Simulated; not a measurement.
**CoN (triplet): inputs that go wrong**

3 inputs are run for CoN (triplet) as typed; the log has to tell whether the result can be used and what must change.

Program: an electronic-structure code, Gaussian basis. Level of theory: the settings change from run to run. These are calculated values, not measurements.

7 further runs of the same task are left out: 3 that didn't finish, 4 set aside as unsound or not needed. Runs told in other sessions of the task aren't counted.

**1. The system**

The geometry is a PBE0/def2-TZVP stationary point (not a proven minimum) of the parent state, kept for this charge and spin.

2 atoms, charge 0, spin multiplicity 3.

Atoms are counted from 1 here; the program's logs count them from 0.

Bond lengths: Co1–N2 1.504 Å.

As a file:

```xyz
2
CoN
Co    0.0000    0.0000    0.0000
N     0.0000    0.0000    1.5042
```

**2. Attempt 1**

Input file in.yaml:

```yaml
crystal:
  periodic: [false, false, false]
  atoms:
    - {symbol: Co, position_ang: [0.000000, 0.000000, 0.000000]}
    - {symbol: N, position_ang: [0.000000, 0.000000, 1.504200]}
basis:
  gaussian: {orbitals: STO-3G, point_charges: [{charge: -1.00, position_ang: [4.264, -0.315, 0.546]}]}
magnetization: {spin_polarized: true, initial_magnetization: 2}
correlation: {method: ccsdt_q, electrons: valence}
accuracy: high
output: {forces: true}
```

On the command line:

```bash
$ dft run in.yaml --threads 1 --pin off --events-out ev --progress --plain --max-ram 2393MiB
```

What it wrote:

```text
Functional definition: HF
  name "HF"
  cite "Fock, Z. Phys. 61, 126 (1930) doi:10.1007/BF01340294"
  parent pbe
  exchange = exact_x
  correlation = 0
311 factors; integrals over basis functions are off by at most 3.8e-9 eV
mean field evaluation 1: about -38448.7110 eV, gradient 1.6e2 eV
mean field evaluation 2: about -38451.0968 eV, gradient 1.6e2 eV
mean field evaluation 4: about -38376.6418 eV, gradient 1.6e2 eV
mean field evaluation 8: about -38625.0088 eV, gradient 1.8e1 eV
mean field evaluation 16: about -38639.5166 eV, gradient 6.9e-2 eV
mean field evaluation 32: about -38640.0896 eV, gradient 1.9e-8 eV
mean field evaluation 64: about -38644.3496 eV, gradient 3.1e-1 eV
mean field evaluation 96: about -38644.3989 eV, gradient 5.8e-5 eV
mean field evaluation 128: about -38644.3989 eV, gradient 1.7e-7 eV
mean field evaluation 160: about -38632.2478 eV, gradient 2.9e0 eV
mean field evaluation 192: about -38616.2164 eV, gradient 2.2e1 eV
mean field evaluation 224: about -38636.6002 eV, gradient 3.0e0 eV
mean field evaluation 256: about -38644.3829 eV, gradient 1.6e-1 eV
mean field evaluation 288: about -38637.9324 eV, gradient 5.4e0 eV
mean field evaluation 320: about -38643.9208 eV, gradient 1.7e-1 eV
mean field evaluation 352: about -38636.7694 eV, gradient 6.8e0 eV
mean field evaluation 384: about -38411.4261 eV, gradient 1.6e2 eV
mean field evaluation 416: about -38644.3362 eV, gradient 5.5e-1 eV
mean field evaluation 448: about -38644.2957 eV, gradient 7.4e-1 eV
mean field evaluation 480: about -38622.2605 eV, gradient 4.2e1 eV
mean field evaluation 512: about -38630.6588 eV, gradient 8.1e0 eV
mean field evaluation 544: about -38644.0032 eV, gradient 3.0e-1 eV
mean field evaluation 576: about -38643.9414 eV, gradient 8.1e-2 eV
mean field evaluation 608: about -38644.1702 eV, gradient 4.5e-3 eV
mean field evaluation 640: about -38642.3478 eV, gradient 2.5e-4 eV
mean field evaluation 672: about -38642.9935 eV, gradient 1.6e-3 eV
mean field evaluation 704: about -38641.8606 eV, gradient 3.0e0 eV
mean field evaluation 736: about -38641.8295 eV, gradient 1.2e0 eV
mean field evaluation 768: about -38641.9353 eV, gradient 2.2e0 eV
mean field evaluation 800: about -38642.5343 eV, gradient 2.7e0 eV
mean field evaluation 832: about -38642.0128 eV, gradient 1.5e0 eV
mean field evaluation 864: about -38642.0833 eV, gradient 2.4e0 eV
mean field evaluation 896: about -38642.0833 eV, gradient 2.4e0 eV
mean field evaluation 928: about -38641.0807 eV, gradient 4.0e-2 eV
mean field evaluation 960: about -38620.9353 eV, gradient 3.8e1 eV
mean field evaluation 992: about -38636.1379 eV, gradient 7.9e-1 eV
mean field evaluation 1024: about -38624.1533 eV, gradient 1.6e1 eV
mean field evaluation 1056: about -38630.8114 eV, gradient 2.0e1 eV
mean field evaluation 1088: about -38632.2563 eV, gradient 5.7e-1 eV
mean field evaluation 1120: about -38636.7350 eV, gradient 8.5e-1 eV
mean field evaluation 1152: about -38630.8311 eV, gradient 2.2e1 eV
mean field evaluation 1184: about -38632.6508 eV, gradient 3.9e0 eV
mean field evaluation 1216: about -38643.4153 eV, gradient 8.0e-1 eV
mean field -38644.39887089 eV, -1420.1554643907 hartree, gradient 7.6e-8 eV, S^2 4.220636; 27 other end points of the search recorded, 0 dependent functions left out
determinant -38644.39887089 eV, -1420.1554643907 hartree, with singles and doubles -38647.65196518 eV, -1420.2750134012 hartree
determinant -38644.17022294 eV, -1420.1470617336 hartree, with singles and doubles -38647.45209062 eV, -1420.2676681462 hartree
determinant -38644.03096057 eV, -1420.1419439360 hartree, with singles and doubles -38647.56702799 eV, -1420.2718920167 hartree
determinant -38643.99125010 eV, -1420.1404846031 hartree, with singles and doubles -38647.53814570 eV, -1420.2708306124 hartree
determinant -38643.92352805 eV, -1420.1379958636 hartree, with singles and doubles -38647.64289709 eV, -1420.2746801548 hartree
determinant -38642.99347910 eV, -1420.1038171951 hartree, with singles and doubles -38647.19230633 eV, -1420.2581212497 hartree
determinant -38642.34781647 eV, -1420.0800895313 hartree, with singles and doubles -38646.48386802 eV, -1420.2320866220 hartree
determinant -38642.11797494 eV, -1420.0716430106 hartree, with singles and doubles -38644.59848510 eV, -1420.1628000778 hartree
determinant -38641.07971240 eV, -1420.0334875660 hartree, with singles and doubles -38648.27090675 eV, -1420.2977590841 hartree
determinant -38640.08960224 eV, -1419.9971016888 hartree, with singles and doubles -38646.47611842 eV, -1420.2318018294 hartree
determinant -38644.39887089 eV, -1420.1554643907 hartree, with singles and doubles -38647.73805950 eV, -1420.2781773088 hartree
determinant -38644.17022294 eV, -1420.1470617336 hartree, with singles and doubles -38647.60210554 eV, -1420.2731810930 hartree
determinant -38644.03096057 eV, -1420.1419439360 hartree, with singles and doubles -38647.85076044 eV, -1420.2823189921 hartree
determinant -38643.99125010 eV, -1420.1404846031 hartree, with singles and doubles -38647.67755252 eV, -1420.2759537183 hartree
determinant -38643.92352805 eV, -1420.1379958636 hartree, with singles and doubles -38647.92431721 eV, -1420.2850221536 hartree
determinant -38642.99347910 eV, -1420.1038171951 hartree, with singles and doubles -38647.13246738 eV, -1420.2559222091 hartree
determinant -38642.34781647 eV, -1420.0800895313 hartree, with no singles and doubles
determinant -38642.11797494 eV, -1420.0716430106 hartree, with no singles and doubles
determinant -38641.07971240 eV, -1420.0334875660 hartree, with singles and doubles -38649.64836924 eV, -1420.3483798969 hartree
determinant -38640.08960224 eV, -1419.9971016888 hartree, with singles and doubles -38649.64098156 eV, -1420.3481084047 hartree
6 core orbitals not correlated: weight in the atoms' cores, before any rotation towards them, 1.000 or more for the frozen orbitals, at most 0.000 for the correlated occupied ones
reference -38644.39887089 eV, -1420.1554643907 hartree; 12, 10 occupied and 5, 7 virtual orbitals, 311 factors
Error: the run needs more than the 2.33 GiB of memory given, because the steps of its equations don't fit beside its arrays
refused for memory
```

Run time: 35 s. Hardware: 1 thread of Intel Xeon 6975P-C, shared host; peak memory 0.83 GiB.

**Diagnosis.** The program refused it for memory. The method needs more than --max-ram allows. 

**3. Attempt 2**

Input file in.yaml:

```yaml
crystal:
  periodic: [false, false, false]
  atoms:
    - {symbol: Co, position_ang: [0.000000, 0.000000, 0.000000]}
    - {symbol: N, position_ang: [0.000000, 0.000000, 1.504200]}
basis:
  gaussian: {orbitals: def2-SVP}
magnetization: {spin_polarized: false, initial_magnetization: 2}
hamiltonian: {xc: pbe}
correlation: {method: sc_nevpt2, electrons: outside_noble_gas, active_space: {window: {electrons: 4, orbitals: 4}}}
```

Same command.

What it wrote:

```text
Error: invalid value for `correlation.active_space`: it starts from restricted Hartree–Fock orbitals; set hamiltonian.xc: hf without magnetization.spin_polarized
```

Wall time 0.03 s (1 thread of Intel Xeon 6975P-C, shared host).

What is wrong: The run was refused. An active space is asked on a functional's orbitals. Fix: start from Hartree-Fock.

**4. Attempt 3**

Input file in.yaml:

```yaml
crystal:
  periodic: [false, false, false]
  atoms:
    - {symbol: Co, position_ang: [0.000000, 0.000000, 0.000000]}
    - {symbol: N, position_ang: [0.000000, 0.000000, 1.504200]}
basis:
  gaussian: {orbitals: "6-31G*"}
magnetization: {spin_polarized: false, initial_magnetization: 2}
correlation: {method: sc_nevpt2, electrons: outside_noble_gas, active_space: {window: {electrons: 4, orbitals: 4}, states: [{multiplicity: 3, irrep: 12, weights: [1]}]}}
scf: {omitted_lower_state_checks: [cluster_reference]}
```

The command is unchanged.

What it wrote:

```text
Functional definition: HF
  name "HF"
  cite "Fock, Z. Phys. 61, 126 (1930) doi:10.1007/BF01340294"
  parent pbe
  exchange = exact_x
  correlation = 0
these checks for a lower state are left out or cut short: cluster_reference
833 factors; integrals over basis functions are off by at most 1.1e-7 eV
mean field evaluation 1: about -39048.0058 eV, gradient 6.7e1 eV
mean field evaluation 2: about -39048.0377 eV, gradient 6.7e1 eV
mean field evaluation 4: about -39055.0318 eV, gradient 6.2e0 eV
mean field evaluation 8: about -39055.9758 eV, gradient 1.7e0 eV
mean field evaluation 16: about -39056.0096 eV, gradient 2.1e-1 eV
mean field evaluation 32: about -39056.5363 eV, gradient 1.5e-5 eV
mean field evaluation 64: about -39057.4310 eV, gradient 4.4e-1 eV
mean field evaluation 96: about -39057.9004 eV, gradient 6.1e-3 eV
mean field evaluation 128: about -39055.5362 eV, gradient 2.0e-6 eV
mean field evaluation 160: about -39057.0952 eV, gradient 8.2e-5 eV
mean field evaluation 192: about -39056.3616 eV, gradient 5.0e-3 eV
mean field evaluation 224: about -39056.6001 eV, gradient 1.2e0 eV
mean field evaluation 256: about -39055.5899 eV, gradient 6.9e-1 eV
mean field evaluation 288: about -39057.8954 eV, gradient 1.0e-1 eV
mean field evaluation 320: about -39057.8616 eV, gradient 1.3e-1 eV
mean field evaluation 352: about -39057.9421 eV, gradient 6.3e-1 eV
mean field evaluation 384: about -39057.1464 eV, gradient 1.4e-2 eV
mean field evaluation 416: about -39055.5847 eV, gradient 2.1e1 eV
mean field evaluation 448: about -39055.5662 eV, gradient 7.2e0 eV
mean field evaluation 480: about -39056.6828 eV, gradient 1.4e0 eV
mean field evaluation 512: about -39055.2631 eV, gradient 8.7e0 eV
mean field evaluation 544: about -39056.0092 eV, gradient 1.4e-2 eV
mean field evaluation 576: about -39056.4689 eV, gradient 2.4e0 eV
mean field evaluation 608: about -39056.0092 eV, gradient 1.2e-6 eV
mean field -39057.90039451 eV, -1435.3513651025 hartree, gradient 1.7e-6 eV, S^2 2.000000; 32 other end points of the search recorded, 0 dependent functions left out
reference -39057.90039451 eV, -1435.3513651025 hartree; 18, 16 occupied and 33, 35 virtual orbitals, 833 factors
Error: the irrep 12 is not accepted for these orbitals, which take A1, B1, B2, A2, or 1 to 4
```

It took 9 s on 1 thread of Intel Xeon 6975P-C, shared host.

Diagnosis: The run stopped with an error. The symmetry label isn't among those of the (sub)group in which the program labels its orbitals. Fix: name an irrep that the log lists.

**5. How the runs ended**

| attempt | level | ended | cause | time |
| --- | --- | --- | --- | --- |
| 1 | CCSDT(Q) on UHF/STO-3G | out of memory | the method needs more than --max-ram allows | 35 s |
| 2 | NEVPT2(4,4)/def2-SVP | refused | an active space is asked on a functional's orbitals | 0.03 s |
| 3 | NEVPT2(4,4)/6-31G* | stopped by an error | the symmetry label isn't among those of the (sub)group in which the program labels its orbitals | 9 s |

1 out of memory, 1 refused, 1 stopped by an error.
